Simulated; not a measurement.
**Cs: stress in a strained cell**

Cs is deformed so: equal xy, yz and zx engineering shear strains of -2 %. What stress and forces result, by LAPW, PAW and all-electron datasets made for the crystal?

Method: DFT LDA, scalar-relativistic.

## 1. Starting point

The structure is cubic, space group Im-3m (No. 229). The conventional cell has a = 6.045 Å, b = 6.045 Å, c = 6.045 Å, α = 90.00°, β = 90.00°, γ = 90.00°.

Coordinates:

```cif
data_structure
_symmetry_space_group_name_H-M 'Im-3m'
_symmetry_Int_Tables_number 229
_cell_length_a 6.0450
_cell_length_b 6.0450
_cell_length_c 6.0450
_cell_angle_alpha 90.000
_cell_angle_beta 90.000
_cell_angle_gamma 90.000
_cell_volume 220.90
loop_
_atom_site_label
_atom_site_type_symbol
_atom_site_symmetry_multiplicity
_atom_site_Wyckoff_symbol
_atom_site_fract_x
_atom_site_fract_y
_atom_site_fract_z
_atom_site_occupancy
Cs1 Cs 2 a 0.00000 0.00000 0.00000 1
```

The file gives the conventional cell by its symmetry; the runs use the cell typed in the input.

## 2. After the deformation

Space group Im-3m before, R-3m after.

## 3. All-electron LAPW

input.yaml

```yaml
crystal:
  lattice:
    - [-3.08295, 3.0225, 3.0225]
    - [3.0225, -3.08295, 3.0225]
    - [3.0225, 3.0225, -3.08295]
  atoms:
    - { symbol: Cs, position: [0.0, 0.0, 0.0] }
kpoints:
  mp_grid: { grid: [9, 9, 9] }
  band_path:
    path:
      - [0.0, 0.0, 0.0]
      - [0.0, 0.0, 0.5]
      - [-0.5, 0.5, 0.5]
      - [-0.7548769728, 0.2451230272, 0.2451230272]
      - [0.2451230272, 0.2451230272, 0.2451230272]
      - [0.0, 0.0, 0.0]
      - [-0.5, 0.0, 0.5]
    npoints: 5
scf:
  occupations: { method: fermi_dirac, width: 0.05 }
hamiltonian:
  xc: lda
  pseudopotentials: { kind: all_electron, lapw: { basis_error: 0.001 } }
output:
  forces: true
  stress: true
  eigenvalues: true
```

Run with:

```sh
$ dft run input.yaml --threads 1 --pin off --max-ram 3072MiB --backend cpu --events-out ev --progress --plain --runs-dir out
```

What it wrote, cut to the lines that bear on the results:

```text
LAPW: plane waves up to 3.588 Å⁻¹, error target 1.0e-3 eV per atom; small_component_spin mean_spin; Cs in spheres of 2.565 Å, 19 of its electrons in bands, Dirac shells []
[...]
Pseudopotentials: kind: all_electron
Pseudopotential: Cs, LAPW, valence charge 19, Koelling and Harmon's equation, gaussian nucleus
Functional definition: SPW92
[...]
Crystal: 1 atoms, lattice volume = 110.415 Å³
Basis set: ecut = 49.03736316835745 eV, 85 PW (Γ), exchange–correlation at level 2
Bands: 14, of which v1, the nominal top of the filled ones, is band 10 counted from 1 (9 counted from 0)
Symmetry: 12 space group operations
Space group: R-3m (ITA 166), of the structure as read, at distance tolerance 4.8e-5 Å
k-points: 85 of 729
[...]
SCF iter   1: F=—  HF=-211719.825079 eV  |F-HF|=—  |Δ(HF+E_count)|=         —  Δρ=7.98e-4  dr2=1.89e-3  ethr=9.91e-6  ⟨swp⟩=5.3  Hψ=8592  notcnv=0
[...]
SCF iter   7: F=-211719.824247 eV  HF=-211719.824247 eV  |F-HF|=2.47e-8  |Δ(HF+E_count)|=   5.91e-7  Δρ=4.04e-6  dr2=3.71e-8  ethr=6.46e-9  ⟨swp⟩=2.8  Hψ=3959  notcnv=0
[...]
NSCF: frozen V_eff on 31 k-points
SCF converged after 7 iterations
Free energy (F): -211719.824247 eV
[...]
E sigma→0 (E₀):  -211719.819241 eV
Entropy (-TS):   -0.010012 eV (-10.012 meV/atom)
Fermi energy:    3.304229 eV
[...]
--- Forces (eV/Å), atoms counted from 1 ---
  atom   1  Cs    -0.00000000    -0.00000000    -0.00000000
[...]
--- Stress (GPa, compression-positive) ---
       -0.276222       0.032946       0.032946
        0.032946      -0.276222       0.032946
        0.032946       0.032946      -0.276222
  P = ⅓ Tr σ = -0.2762 GPa (-2.762 kbar)
--- Band table (eV; the first three rows and the last of 85) ---
  k-point 0: bands = ["-67.8890", "-67.8888", "-67.8888", "-67.8882", "-67.8882", "-20.5707", "-7.2337", "-7.2337", "-7.2246", "1.5749", "5.6695", "5.7964", "5.7964", "6.6975"]
[...]
```

Run time: 5.1 s. Hardware: 1 thread of Arm Neoverse V1, shared host; peak memory 0.22 GiB.

In short: pressure -0.28 GPa; no gap.

## 4. Frozen-core PAW

input.yaml

```yaml
crystal:
  lattice:
    - [-3.08295, 3.0225, 3.0225]
    - [3.0225, -3.08295, 3.0225]
    - [3.0225, 3.0225, -3.08295]
  atoms:
    - { symbol: Cs, position: [0.0, 0.0, 0.0] }
kpoints:
  mp_grid: { grid: [9, 9, 9] }
scf:
  occupations: { method: fermi_dirac, width: 0.05 }
hamiltonian:
  xc: lda
  pseudopotentials: { kind: paw }
output:
  forces: true
  stress: true
  eigenvalues: true
  efg: { contact_densities: true }
  write_density: true
  write_potential: true
  elf: true
  volumetric_format: npy
```

Run with:

```sh
$ dft run input.yaml --threads 1 --pin off --max-ram 3072MiB --backend cpu --events-out ev --progress --plain --runs-dir out
```

What it wrote, cut to the lines that bear on the results:

```text
Cs: output.efg is read without spin–orbit coupling, which moves field gradients at and beside such atoms by some per cent and up to a factor of two; PAW files take it under magnetization.noncollinear and magnetization.spin_orbit
[...]
Pseudopotentials: kind: paw
Pseudopotential: Cs, paw, valence charge 9, recommended cutoff 420 eV (normal)
[... 1 set-up line as earlier in the session ...]
[...]
Crystal: 1 atoms, lattice volume = 110.415 Å³
Basis set: ecut = 420 eV, 2165 PW (Γ)
Bands: 9, of which v1, the nominal top of the filled ones, is band 5 counted from 1 (4 counted from 0)
[... 2 set-up lines as earlier in the session ...]
k-points: 85 of 729
[...]
SCF iter   1: F=—  HF=-5504.859000 eV  |F-HF|=—  |Δ(HF+E_count)|=         —  Δρ=1.85e-3  dr2=2.52e-3  ethr=1.77e-3  ⟨swp⟩=6.0  Hψ=6453  notcnv=0
[...]
SCF converged after 6 iterations
Free energy (F): -5504.858216 eV
[...]
E sigma→0 (E₀):  -5504.853211 eV
Entropy (-TS):   -0.010010 eV (-10.010 meV/atom)
Fermi energy:    2.169870 eV
[...]
--- Forces (eV/Å), atoms counted from 1 ---
  atom   1  Cs     0.00000000    -0.00000000     0.00000000
[...]
--- Stress (GPa, compression-positive) ---
       -0.276738       0.032959       0.032959
        0.032959      -0.276738       0.032959
        0.032959       0.032959      -0.276738
  P = ⅓ Tr σ = -0.2767 GPa (-2.767 kbar)
--- PAW observables at the nuclei: V_zz in 10²¹ V/m², potentials from the cell's mean, atoms counted from 1 ---
  atom   1  Cs V_zz =    +0.172662   η = 0.0000   by run symmetry: allowed
            electrostatic potential = -9367.926775 V   contact ρ = 1893273.125397 e/Å³
--- Band table (eV; the first three rows and the last of 85) ---
  k-point 0: bands = ["-21.7070", "-8.3672", "-8.3672", "-8.3582", "0.4406", "4.5355", "4.6625", "4.6625", "5.5639"]
[...]
```

Wall time 7.8 s (1 thread of Arm Neoverse V1, shared host); peak memory 0.43 GiB.

This run gives: pressure -0.28 GPa; no gap; Vzz Cs 0.17 (η = 0.00) (10²¹ V/m²).

The fields are shown in the conventional cell of this run's space group, carried over from its grid by interpolation.

Density in a lattice plane of the grid's cell (edges 8.63 and 5.13 Å, at 0.000 of the third edge), which holds Cs.

Ten even steps from ' ' (-0.06 e/Å³) to '@' (1.10 e/Å³):
```
**@@@@==..                              ..==@@@@
@@##==::..                              ..::==##
--::....                                  ....::
..                                              
                                                
                                                
                                                
..                                              
--::....                                  ....::
@@##==::..                              ..::==##
**@@@@==..                              ..==@@@@
  ++@@++..                              ..++@@++
```
Columns run along the first of these edges and rows up along the second, over one cell in 24 and 12 even steps from the bottom left corner. Atoms in the plane (fractional): Cs at (0.00, 0.00).

ELF in the same plane.

Values, 8 rows by 12 columns:
```
0.74 0.88 0.40 0.06 0.28 0.25 0.20 0.25 0.28 0.06 0.40 0.88
0.75 0.54 0.09 0.12 0.28 0.17 0.12 0.17 0.28 0.12 0.09 0.54
0.09 0.06 0.09 0.28 0.28 0.14 0.10 0.14 0.28 0.28 0.09 0.06
0.09 0.12 0.26 0.38 0.28 0.14 0.10 0.14 0.28 0.38 0.26 0.12
0.09 0.06 0.09 0.28 0.28 0.14 0.10 0.14 0.28 0.28 0.09 0.06
0.75 0.54 0.09 0.12 0.28 0.17 0.12 0.17 0.28 0.12 0.09 0.54
0.74 0.88 0.40 0.06 0.28 0.25 0.20 0.25 0.28 0.06 0.40 0.88
0.04 0.81 0.59 0.05 0.27 0.32 0.28 0.32 0.27 0.05 0.59 0.81
```
Columns run along the first of these edges and rows up along the second, over one cell in 12 and 8 even steps from the bottom left corner. Atoms in the plane (fractional): Cs at (0.00, 0.00).

Both are smooth fields of the valence electrons: close to the nuclei they are not physical.

## 5. All-electron PAW on datasets made for the crystal

input.yaml, as its differences from that of step 4:

```diff
@@ -13,3 +13,3 @@
   xc: lda
-  pseudopotentials: { kind: paw }
+  pseudopotentials: { kind: all_electron, datasets: crystal }
 output:
@@ -19,5 +19 @@
   efg: { contact_densities: true }
-  write_density: true
-  write_potential: true
-  elf: true
-  volumetric_format: npy
```

Run with:

```sh
$ dft run input.yaml --threads 1 --pin off --max-ram 3072MiB --backend cpu --events-out ev --progress --plain --runs-dir out
```

What it wrote, cut to the lines that bear on the results:

```text
[...]
Cs: output.efg is read without spin–orbit coupling, which moves field gradients at and beside such atoms by some per cent and up to a factor of two; PAW files take it under magnetization.noncollinear and magnetization.spin_orbit
[...]
[... 1 set-up line as earlier in the session ...]
Pseudopotential: Cs, paw, valence charge 9, recommended cutoff 160 eV (normal), Koelling and Harmon's equation, gaussian nucleus
[... 1 set-up line as earlier in the session ...]
[...]
Crystal: 1 atoms, lattice volume = 110.415 Å³
Basis set: ecut = 160 eV, 519 PW (Γ)
Bands: 9, of which v1, the nominal top of the filled ones, is band 5 counted from 1 (4 counted from 0)
[... 2 set-up lines as earlier in the session ...]
k-points: 85 of 729
[...]
In the spheres:  the bands' charges fall short by 1.2e-6 e at most (sound up to 1e-3)
Fermi energy:    3.304211 eV
[...]
  The terms above E_closure are by the made datasets' own strengths, without shells solved beside the bands.
--- Forces (eV/Å), atoms counted from 1 ---
  atom   1  Cs     0.00000000     0.00000000    -0.00000000
[...]
--- Stress (GPa, compression-positive) ---
       -0.276633       0.032956       0.032956
        0.032956      -0.276633       0.032956
        0.032956       0.032956      -0.276633
  P = ⅓ Tr σ = -0.2766 GPa (-2.766 kbar)
--- PAW observables at the nuclei: V_zz in 10²¹ V/m², potentials from the cell's mean, atoms counted from 1 ---
  atom   1  Cs V_zz =    +0.173519   η = 0.0000   by run symmetry: allowed
            electrostatic potential = -9362.972694 V   contact ρ = 1892928.178556 e/Å³
--- Band table (eV; the first three rows and the last of 85) ---
  k-point 0: bands = ["-20.5705", "-7.2336", "-7.2336", "-7.2245", "1.5749", "5.6693", "5.7962"]
[...]
```

Run time: 6.8 s. Hardware: 1 thread of Arm Neoverse V1, shared host; peak memory 0.35 GiB.

This run gives: pressure -0.28 GPa; no gap; Vzz Cs 0.17 (η = 0.00) (10²¹ V/m²).

## 6. Stress and forces compared

Stress (GPa, compression positive):

```tsv
method	xx	yy	zz	yz	xz	xy
LAPW	-0.28	-0.28	-0.28	0.03	0.03	0.03
PAW	-0.28	-0.28	-0.28	0.03	0.03	0.03
crystal datasets	-0.28	-0.28	-0.28	0.03	0.03	0.03
```

| method | pressure (GPa) | Vzz Cs (10²¹ V/m²) | SCF cycles, all passes |
| --- | --- | --- | --- |
| LAPW | -0.28 | – | 7 |
| PAW | -0.28 | 0.17 | 6 |
| crystal datasets | -0.28 | 0.17 | 8 |

## 7. Results

| quantity | value |
| --- | --- |
| pressure | LAPW -0.28, PAW -0.28, crystal datasets -0.28 GPa |
| largest shear or deviatoric stress (LAPW) | 0.03 GPa |

In words: The largest part of the stress beyond the pressure is 0.03 GPa in size. No run of the undeformed cell stands beside it, so the pressure holds what the given cell had before the change. PAW: stress within 0.01 GPa of LAPW. Crystal datasets: stress within 0.01 GPa of LAPW. Spin-orbit coupling is left out, though the cell holds Cs; in elements this heavy it can shift bands and gaps by tenths of an eV.
